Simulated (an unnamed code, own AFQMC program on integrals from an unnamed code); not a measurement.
**MoClO (doublet): quantum Monte Carlo beside coupled cluster, def2-TZVP**

Aim: compute MoClO (doublet) with auxiliary-field quantum Monte Carlo on the same integrals as coupled cluster, and set the energies side by side.

Program: unnamed code, Gaussian basis, and an in-house AFQMC program on its integrals; all values are calculated. Level of theory: def2-TZVP, frozen cores. These are calculated values, not measurements.

To be run: PBE (unrestricted); CCSD(T) on UHF; r2SCAN (unrestricted); PBE0 (unrestricted); B3LYP (unrestricted); CCSD(T) on UHF; wB97M-V (unrestricted); B2PLYP (unrestricted); Phaseless AFQMC, CISD trial on UHF; Phaseless AFQMC, single-determinant trial on UHF; CCSD(T) on ROHF; Phaseless AFQMC, CISD trial on ROHF.

1 further run of the same task is left out (it didn't finish).

**1. What is computed**

The geometry is a PBE0/def2-TZVP stationary point (not a proven minimum). No spin-orbit coupling is included. Elements past krypton take def2 core potentials.

3 atoms, charge 0, spin multiplicity 2.

Atoms are counted from 1 here; the program's logs count them from 0.

Bond lengths: Mo1–O2 1.666 Å, Mo1–Cl3 2.338 Å. Angles: O2–Mo1–Cl3 180.0°.

**2. PBE (unrestricted)**

Contents of in.yaml:

```yaml
crystal:
  periodic: [false, false, false]
  atoms:
    - {symbol: Mo, position_ang: [0.000000, 0.000000, -0.223933]}
    - {symbol: O, position_ang: [0.000000, 0.000000, -1.890133]}
    - {symbol: Cl, position_ang: [0.000000, 0.000000, 2.114067]}
basis:
  gaussian: {orbitals: def2-TZVP}
magnetization: {spin_polarized: true, initial_magnetization: 1}
hamiltonian: {xc: {name: PBE}}
output: {orbitals: {seedname: orbitals}}
```

Started as:

```console
> dft run in.yaml --threads 1 --pin off --events-out ev --progress --plain --max-ram 8192MiB --backend cpu
```

Log:

```text
Functional definition: PBE
  name "PBE"
  cite "Perdew, Burke & Ernzerhof, Phys. Rev. Lett. 77, 3865 (1996) doi:10.1103/PhysRevLett.77.3865"
  parent pbe
  parameter kappa = 0.804
  parameter beta = 0.06672455060314922
  exchange = pbe_x(kappa = kappa, mu = beta*pi^2/3)
  correlation = pbe_c(beta = beta)
715 factors; their error is unknown
mean field evaluation 1: about -16413.2315 eV, gradient 4.7e1 eV
mean field evaluation 2: about -16259.3592 eV, gradient 1.6e2 eV
mean field evaluation 4: about -16415.0672 eV, gradient 3.4e1 eV
mean field evaluation 8: about -16420.7463 eV, gradient 5.0e0 eV
mean field evaluation 16: about -16421.1449 eV, gradient 7.5e-1 eV
mean field evaluation 32: about -16420.1903 eV, gradient 6.4e-2 eV
mean field evaluation 64: about -16419.6729 eV, gradient 7.2e0 eV
mean field evaluation 96: about -16421.1995 eV, gradient 2.1e-2 eV
mean field evaluation 128: about -16421.0874 eV, gradient 1.0e0 eV
mean field -16421.19950843 eV, -603.4679512459 hartree, gradient 1.2e-5 eV, S^2 1.604902; 10 other end points of the search recorded, 0 dependent functions left out
reference -16421.19955811 eV, -603.4679530719 hartree; 20, 19 occupied and 88, 89 virtual orbitals, 715 factors
Total energy: -16421.19955811 eV, -603.4679530719 hartree
```

Run time: 23 s. Hardware: 1 thread of AMD EPYC 7R13 (Zen 3), shared host; peak memory 0.73 GiB.

From the report: ⟨S²⟩ of the determinant 1.605 (pure doublet: 0.75). The determinant is far from a pure spin state, so its energy mixes those of several spin states (harmless only where they are near-degenerate, as at dissociation).

**3. CCSD(T) on UHF**

Changes to in.yaml since step 2:

```diff
@@ -9,3 +9,2 @@
 magnetization: {spin_polarized: true, initial_magnetization: 1}
-hamiltonian: {xc: {name: PBE}}
-output: {orbitals: {seedname: orbitals}}
+correlation: {method: ccsd_t, electrons: outside_noble_gas, hamiltonian_folder: ham}
```

Started as:

```console
> dft run in.yaml --threads 1 --pin off --events-out ev --progress --plain --max-ram 24576MiB --backend cuda --devices 0, --max-vram 18GiB
```

Log, shortened:

```text
Functional definition: HF
  name "HF"
  cite "Fock, Z. Phys. 61, 126 (1930) doi:10.1007/BF01340294"
  parent pbe
[...]
774 factors; integrals over basis functions are off by at most 9.1e-4 eV
[...]
mean field -16380.52913951 eV, -601.9733427557 hartree, gradient 7.8e-6 eV, S^2 1.588187; 36 other end points of the search recorded, 0 dependent functions left out
determinant -16380.52913951 eV, -601.9733427557 hartree, with singles and doubles -16396.54559630 eV, -602.5619366861 hartree
determinant -16380.26165554 eV, -601.9635129011 hartree, with singles and doubles -16396.37393383 eV, -602.5556282069 hartree
determinant -16379.94040459 eV, -601.9517071462 hartree, with singles and doubles -16396.23805986 eV, -602.5506349304 hartree
determinant -16379.43277379 eV, -601.9330520586 hartree, with singles and doubles -16395.12785658 eV, -602.5098357126 hartree
[...]
determinant -16380.52913951 eV, -601.9733427557 hartree, with singles and doubles -16396.61172067 eV, -602.5643667122 hartree
determinant -16380.26165554 eV, -601.9635129011 hartree, with singles and doubles -16396.53206253 eV, -602.5614393294 hartree
determinant -16379.94040459 eV, -601.9517071462 hartree, with singles and doubles -16396.36785957 eV, -602.5554049819 hartree
10 core orbitals not correlated: weight in the atoms' cores, before any rotation towards them, 0.975 or more for the frozen orbitals, at most 0.019 for the correlated occupied ones
reference -16380.26165554 eV, -601.9635129011 hartree; 10, 9 occupied and 88, 89 virtual orbitals, 774 factors
second order -16.16169226 eV of doubles, -0.00000000 eV of singles
cycle   1  -16.27041537 eV  change   -8.4e-6 eV  update   5.6e-6
perturbative correction -1.21223891 eV, -0.0445489581 hartree
WARN: the results are in doubt because among natural orbitals the method converges to other amplitudes
Total energy: -16397.74430982 eV, -602.6059885956 hartree
In doubt: among natural orbitals the method converges to other amplitudes
```

Run time: 29 s. Hardware: 1 × NVIDIA H100 80GB HBM3 with 1 thread of AMD EPYC 7R13 (Zen 3), shared host; peak host memory 0.89 GiB.

From the report: ⟨S²⟩ of the determinant 1.785 (pure doublet: 0.75); correlation -17.4827 eV; T1 0.030; largest double amplitude 0.31. The determinant is far from a pure spin state, so its energy mixes those of several spin states (harmless only where they are near-degenerate, as at dissociation). Mind the lines of doubt at the end of the log.

This run also writes the integrals to the folder ham.

**4. r2SCAN (unrestricted)**

Changes to in.yaml since step 3:

```diff
@@ -9,2 +9,2 @@
 magnetization: {spin_polarized: true, initial_magnetization: 1}
-correlation: {method: ccsd_t, electrons: outside_noble_gas, hamiltonian_folder: ham}
+hamiltonian: {xc: {name: r2SCAN}}
```

Started as:

```console
> dft run in.yaml --threads 1 --pin off --events-out ev --progress --plain --max-ram 8192MiB --backend cpu
```

Log:

```text
Functional definition: r2SCAN
  name "r2SCAN"
  cite "Furness, Kaplan, Ning, Perdew & Sun, J. Phys. Chem. Lett. 11, 8208 (2020) doi:10.1021/acs.jpclett.0c02405"
  cite "Furness, Kaplan, Ning, Perdew & Sun, J. Phys. Chem. Lett. 11, 9248 (2020) doi:10.1021/acs.jpclett.0c03077"
  parent r2scan
  parameter k0 = 0.174
  parameter k1 = 0.065
  parameter a1 = 4.9479
  exchange = r2scan_x(k0 = k0, k1 = k1, a1 = a1)
  correlation = r2scan_c
715 factors; their error is unknown
mean field evaluation 1: about -16419.4288 eV, gradient 4.4e1 eV
mean field evaluation 2: about -16278.8861 eV, gradient 1.6e2 eV
mean field evaluation 4: about -16422.4821 eV, gradient 2.7e1 eV
mean field evaluation 8: about -16426.1533 eV, gradient 2.6e0 eV
mean field evaluation 16: about -16426.7532 eV, gradient 4.9e-2 eV
mean field evaluation 32: about -16426.7475 eV, gradient 4.5e-5 eV
mean field -16426.74749918 eV, -603.6718361454 hartree, gradient 1.9e-5 eV, S^2 1.666094; 4 other end points of the search recorded, 0 dependent functions left out
reference -16426.74752006 eV, -603.6718369129 hartree; 20, 19 occupied and 88, 89 virtual orbitals, 715 factors
Total energy: -16426.74752006 eV, -603.6718369129 hartree
```

It took 14 s on 1 thread of AMD EPYC 7R13 (Zen 3), shared host; peak memory 0.73 GiB.

From the report: ⟨S²⟩ of the determinant 1.666 (pure doublet: 0.75). The determinant is far from a pure spin state, so its energy mixes those of several spin states (harmless only where they are near-degenerate, as at dissociation).

**5. PBE0 (unrestricted)**

Changes to in.yaml since step 4:

```diff
@@ -9,2 +9,3 @@
 magnetization: {spin_polarized: true, initial_magnetization: 1}
-hamiltonian: {xc: {name: r2SCAN}}
+hamiltonian: {xc: {name: PBE0}}
+output: {orbitals: {seedname: orbitals}}
```

Launched as before.

Log:

```text
Functional definition: PBE0
  name "PBE0"
  cite "Adamo & Barone, J. Chem. Phys. 110, 6158 (1999) doi:10.1063/1.478522"
  cite "Perdew, Burke & Ernzerhof, Phys. Rev. Lett. 77, 3865 (1996) doi:10.1103/PhysRevLett.77.3865"
  parent pbe
  parameter a = 0.25
  parameter kappa = 0.804
  parameter beta = 0.06672455060314922
  exchange = (1 - a)*pbe_x(kappa = kappa, mu = beta*pi^2/3) + a*exact_x
  correlation = pbe_c(beta = beta)
797 factors; their error is unknown
mean field evaluation 1: about -16414.5422 eV, gradient 4.1e1 eV
mean field evaluation 2: about -16321.4473 eV, gradient 1.5e2 eV
mean field evaluation 4: about -16420.1911 eV, gradient 5.8e0 eV
mean field evaluation 8: about -16420.3429 eV, gradient 6.9e-2 eV
mean field evaluation 16: about -16420.4582 eV, gradient 5.2e-4 eV
mean field evaluation 32: about -16419.7845 eV, gradient 5.2e0 eV
mean field -16420.74058509 eV, -603.4510861245 hartree, gradient 2.5e-5 eV, S^2 1.548066; 4 other end points of the search recorded, 0 dependent functions left out
reference -16420.74062171 eV, -603.4510874701 hartree; 20, 19 occupied and 88, 89 virtual orbitals, 797 factors
Total energy: -16420.74062171 eV, -603.4510874701 hartree
```

Run time: 6.5 s. Hardware: 1 thread of AMD EPYC 7R13 (Zen 3), shared host; peak memory 0.73 GiB.

From the report: ⟨S²⟩ of the determinant 1.548 (pure doublet: 0.75). The determinant is far from a pure spin state, so its energy mixes those of several spin states (harmless only where they are near-degenerate, as at dissociation).

**6. B3LYP (unrestricted)**

Changes to in.yaml since step 5:

```diff
@@ -9,3 +9,2 @@
 magnetization: {spin_polarized: true, initial_magnetization: 1}
-hamiltonian: {xc: {name: PBE0}}
-output: {orbitals: {seedname: orbitals}}
+hamiltonian: {xc: {name: B3LYP}}
```

The command is unchanged.

Log, shortened:

```text
Functional definition: B3LYP
  name "B3LYP"
  cite "Stephens, Devlin, Chabalowski & Frisch, J. Phys. Chem. 98, 11623 (1994) doi:10.1021/j100096a001"
  cite "Becke, Phys. Rev. A 38, 3098 (1988) doi:10.1103/PhysRevA.38.3098"
  cite "Lee, Yang & Parr, Phys. Rev. B 37, 785 (1988) doi:10.1103/PhysRevB.37.785"
  cite "Vosko, Wilk & Nusair, Can. J. Phys. 58, 1200 (1980) doi:10.1139/p80-159"
[...]
785 factors; their error is unknown
[...]
mean field -16428.46896740 eV, -603.7350989358 hartree, gradient 1.7e-5 eV, S^2 1.525893; 4 other end points of the search recorded, 0 dependent functions left out
reference -16428.46920136 eV, -603.7351075336 hartree; 20, 19 occupied and 88, 89 virtual orbitals, 785 factors
Total energy: -16428.46920136 eV, -603.7351075336 hartree
```

Run time: 7 s. Hardware: 1 thread of AMD EPYC 7R13 (Zen 3), shared host; peak memory 0.73 GiB.

From the report: ⟨S²⟩ of the determinant 1.526 (pure doublet: 0.75). The determinant is far from a pure spin state, so its energy mixes those of several spin states (harmless only where they are near-degenerate, as at dissociation).

**7. CCSD(T) on UHF**

Changes to in.yaml since step 6:

```diff
@@ -7,4 +7,4 @@
 basis:
-  gaussian: {orbitals: def2-TZVP}
+  gaussian: {orbitals: def2-TZVPP}
 magnetization: {spin_polarized: true, initial_magnetization: 1}
-hamiltonian: {xc: {name: B3LYP}}
+correlation: {method: ccsd_t, electrons: outside_noble_gas}
```

Started as:

```console
> dft run in.yaml --threads 1 --pin off --events-out ev --progress --plain --max-ram 24576MiB --backend cuda --devices 0, --max-vram 18GiB
```

Log, shortened:

```text
Functional definition: HF
  name "HF"
  cite "Fock, Z. Phys. 61, 126 (1930) doi:10.1007/BF01340294"
  parent pbe
[...]
840 factors; integrals over basis functions are off by at most 8.4e-4 eV
[...]
mean field -16380.73073178 eV, -601.9807511349 hartree, gradient 2.5e-6 eV, S^2 1.585815; 39 other end points of the search recorded, 0 dependent functions left out
determinant -16380.73073178 eV, -601.9807511349 hartree, with singles and doubles -16397.32702599 eV, -602.5906536978 hartree
determinant -16380.49314041 eV, -601.9720198132 hartree, with singles and doubles -16397.14032001 eV, -602.5837923795 hartree
determinant -16380.10188280 eV, -601.9576413612 hartree, with singles and doubles -16396.95650952 eV, -602.5770374687 hartree
determinant -16379.66280570 eV, -601.9415055754 hartree, with singles and doubles -16395.91965137 eV, -602.5389336345 hartree
[...]
determinant -16380.49314041 eV, -601.9720198132 hartree, with singles and doubles -16397.19352399 eV, -602.5857475898 hartree
determinant -16380.10188280 eV, -601.9576413612 hartree, with singles and doubles -16397.00418252 eV, -602.5787894189 hartree
determinant -16380.42095465 eV, -601.9693670355 hartree, with singles and doubles -16397.13057731 eV, -602.5834343420 hartree
10 core orbitals not correlated: weight in the atoms' cores, before any rotation towards them, 0.974 or more for the frozen orbitals, at most 0.020 for the correlated occupied ones
reference -16380.73073178 eV, -601.9807511349 hartree; 10, 9 occupied and 109, 110 virtual orbitals, 840 factors
second order -16.66210379 eV of doubles, -0.00000000 eV of singles
cycle   1  -16.57979295 eV  change   -6.1e-6 eV  update   4.1e-6
perturbative correction -1.10497637 eV, -0.0406071325 hartree
WARN: the results are in doubt because among natural orbitals the method converges to other amplitudes
Total energy: -16398.41550110 eV, -602.6306544202 hartree
In doubt: among natural orbitals the method converges to other amplitudes
```

Wall time 65 s (1 × NVIDIA H100 80GB HBM3 with 1 thread of AMD EPYC 7R13 (Zen 3), shared host); peak host memory 0.97 GiB.

From the report: ⟨S²⟩ of the determinant 1.586 (pure doublet: 0.75); correlation -17.6848 eV; T1 0.035; largest double amplitude 0.15. The determinant is far from a pure spin state, so its energy mixes those of several spin states (harmless only where they are near-degenerate, as at dissociation). The program marks this result as in doubt; its last lines say why.

**8. wB97M-V (unrestricted)**

Changes to in.yaml since step 7:

```diff
@@ -7,4 +7,5 @@
 basis:
-  gaussian: {orbitals: def2-TZVPP}
+  gaussian: {orbitals: def2-TZVP}
 magnetization: {spin_polarized: true, initial_magnetization: 1}
-correlation: {method: ccsd_t, electrons: outside_noble_gas}
+hamiltonian: {xc: {name: wB97M-V}}
+output: {orbitals: {seedname: orbitals}}
```

Started as:

```console
> dft run in.yaml --threads 1 --pin off --events-out ev --progress --plain --max-ram 8192MiB --backend cpu
```

Log, shortened:

```text
Functional definition: wB97M-V
  name "wB97M-V"
  cite "Mardirossian & Head-Gordon, J. Chem. Phys. 144, 214110 (2016) doi:10.1063/1.4952647"
  cite "Becke, J. Chem. Phys. 107, 8554 (1997) doi:10.1063/1.475007"
  cite "Vydrov & Van Voorhis, J. Chem. Phys. 133, 244103 (2010) doi:10.1063/1.3521275"
  # Of w^i u^j: cxij and so on, Table III.
[...]
  gx(w, u) = 1 - cx + cx01*u + cx10*w
  gss(w, u) = css00 + css04*u^4 + css10*w + css20*w^2 + css43*w^4*u^3
  gos(w, u) = cos00 + cos10*w + (cos20 + cos21*u)*w^2 + (cos60 + cos61*u)*w^6
[...]
      + integral(e_c_pw_mod_opposite_spin*gos(b97_w_opposite, b97_u_opposite)) + vv10(b, c)
749 factors; their error is unknown
150 factors; integrals over basis functions are off by at most 4.7e-5 eV
[...]
mean field -16423.67758246 eV, -603.5590187868 hartree, gradient 3.3e-5 eV, S^2 1.317280; 10 other end points of the search recorded, 0 dependent functions left out
reference -16423.67764335 eV, -603.5590210247 hartree; 20, 19 occupied and 88, 89 virtual orbitals, 749 factors
Total energy: -16423.67764335 eV, -603.5590210247 hartree
```

Run time: 68 s. Hardware: 1 thread of AMD EPYC 7R13 (Zen 3), shared host; peak memory 0.73 GiB.

From the report: ⟨S²⟩ of the determinant 1.317 (pure doublet: 0.75). The determinant is far from a pure spin state, so its energy mixes those of several spin states (harmless only where they are near-degenerate, as at dissociation).

**9. B2PLYP (unrestricted)**

Changes to in.yaml since step 8:

```diff
@@ -9,3 +9,3 @@
 magnetization: {spin_polarized: true, initial_magnetization: 1}
-hamiltonian: {xc: {name: wB97M-V}}
-output: {orbitals: {seedname: orbitals}}
+hamiltonian: {xc: {name: B2PLYP}}
+correlation: {electrons: outside_noble_gas}
```

The command is unchanged.

Log, shortened:

```text
Functional definition: B2PLYP
  name "B2PLYP"
  cite "Grimme, J. Chem. Phys. 124, 034108 (2006) doi:10.1063/1.2148954"
  cite "Becke, Phys. Rev. A 38, 3098 (1988) doi:10.1103/PhysRevA.38.3098"
  cite "Lee, Yang & Parr, Phys. Rev. B 37, 785 (1988) doi:10.1103/PhysRevB.37.785"
[...]
774 factors; integrals over basis functions are off by at most 9.1e-4 eV
[...]
mean field -16412.20792354 eV, -603.1375165959 hartree, gradient 7.5e-6 eV, S^2 1.501354; 10 other end points of the search recorded, 0 dependent functions left out
10 core orbitals not correlated: weight in the atoms' cores, before any rotation towards them, 0.982 or more for the frozen orbitals, at most 0.014 for the correlated occupied ones
reference -16412.20806939 eV, -603.1375219560 hartree; 10, 9 occupied and 88, 89 virtual orbitals, 774 factors
second order -20.93797015 eV of doubles, -0.00000000 eV of singles
Total energy: -16417.86132133 eV, -603.3452751329 hartree
```

Wall time 23 s (1 thread of AMD EPYC 7R13 (Zen 3), shared host); peak memory 1.6 GiB.

From the report: ⟨S²⟩ of the determinant 1.501 (pure doublet: 0.75). The determinant is far from a pure spin state, so its energy mixes those of several spin states (harmless only where they are near-degenerate, as at dissociation).

**10. Phaseless AFQMC, CISD trial on UHF**

It reads the integrals that the CCSD(T) run on this determinant wrote.

Started as:

```console
> afqmc ham --method phaseless --trial cisd --walkers 1500 --populations 20 --least-time 60 --time-step 0.005 --steps-per-block 50 --equilibration-blocks 40 --max-blocks 4000 --target-error 0.00026 --factor-cut 1e-05 --start spin_pure --seed 3740 --release-times 0.24,0.6,1.2,1.8,2.6 --release-step 0.04 --release-every 4 --taylor-order 6
```

Log:

```text
orbitals 98  electrons 10 9  factors 723 of 774
reference energy -601.96351290 Eh
CCSD correlation -0.59792691 Eh in 21 cycles, weight of the determinant in the CISD state 0.6756
energy of the start -602.819636 Eh
 block  time / (1/Eh)  mean weight  energy / Eh
     1     0.250  0.9962  -602.630763
     2     0.500  0.9987  -602.594608
     3     0.750  0.9984  -602.581817
     4     1.000  0.9993  -602.582275
     5     1.250  0.9999  -602.582791
     6     1.500  1.0000  -602.578723
     7     1.750  0.9995  -602.579141
     8     2.000  1.0001  -602.580364
     9     2.250  1.0003  -602.582094
    10     2.500  0.9990  -602.579401
    13     3.250  0.9994  -602.580391
    17     4.250  0.9994  -602.585194
    21     5.250  0.9996  -602.584458
    25     6.250  0.9997  -602.583043
    29     7.250  0.9996  -602.581797
    33     8.250  0.9993  -602.585640
    37     9.250  0.9996  -602.583048
    41    10.250  1.0001  -602.588607
    45    11.250  1.0004  -602.582246
    49    12.250  1.0000  -602.584338
    53    13.250  0.9993  -602.585082
    57    14.250  0.9997  -602.584716
    61    15.250  1.0002  -602.582399
    65    16.250  0.9997  -602.583195
    69    17.250  1.0005  -602.585963
    73    18.250  1.0000  -602.586076
    77    19.250  0.9999  -602.585792
    81    20.250  1.0005  -602.592670
    85    21.250  0.9990  -602.589659
    89    22.250  1.0006  -602.588968
    93    23.250  1.0003  -602.582726
    97    24.250  0.9981  -602.590015
   101    25.250  0.9994  -602.585302
   105    26.250  0.9995  -602.581618
   109    27.250  0.9996  -602.585177
   113    28.250  1.0002  -602.586757
   117    29.250  1.0005  -602.588999
   121    30.250  1.0004  -602.586123
   125    31.250  1.0000  -602.588834
   129    32.250  1.0002  -602.590069
   133    33.250  1.0005  -602.585437
   137    34.250  1.0004  -602.593112
   141    35.250  1.0007  -602.580670
   145    36.250  1.0000  -602.592354
   149    37.250  1.0002  -602.589338
   153    38.250  1.0000  -602.593115
   157    39.250  1.0001  -602.583122
   161    40.250  0.9999  -602.587463
   165    41.250  0.9989  -602.586405
error from the spread of 20 populations
released: time / (1/Eh)  energy / Eh  error  mean overlap
  0.24  -602.588085  0.000829  0.9905
  0.60  -602.587836  0.000720  0.9846
  1.20  -602.589304  0.000711  0.9699
  1.80  -602.588645  0.001404  0.9495
  2.60  -602.593007  0.003014  0.9012
energy -602.586998 +/- 0.000513 Eh
```

Energy -16397.2276 ± 0.0140 eV. Caveats: constraint bias not in the error; error above the target; other amplitudes.

(Continued in part 2 of 2.)
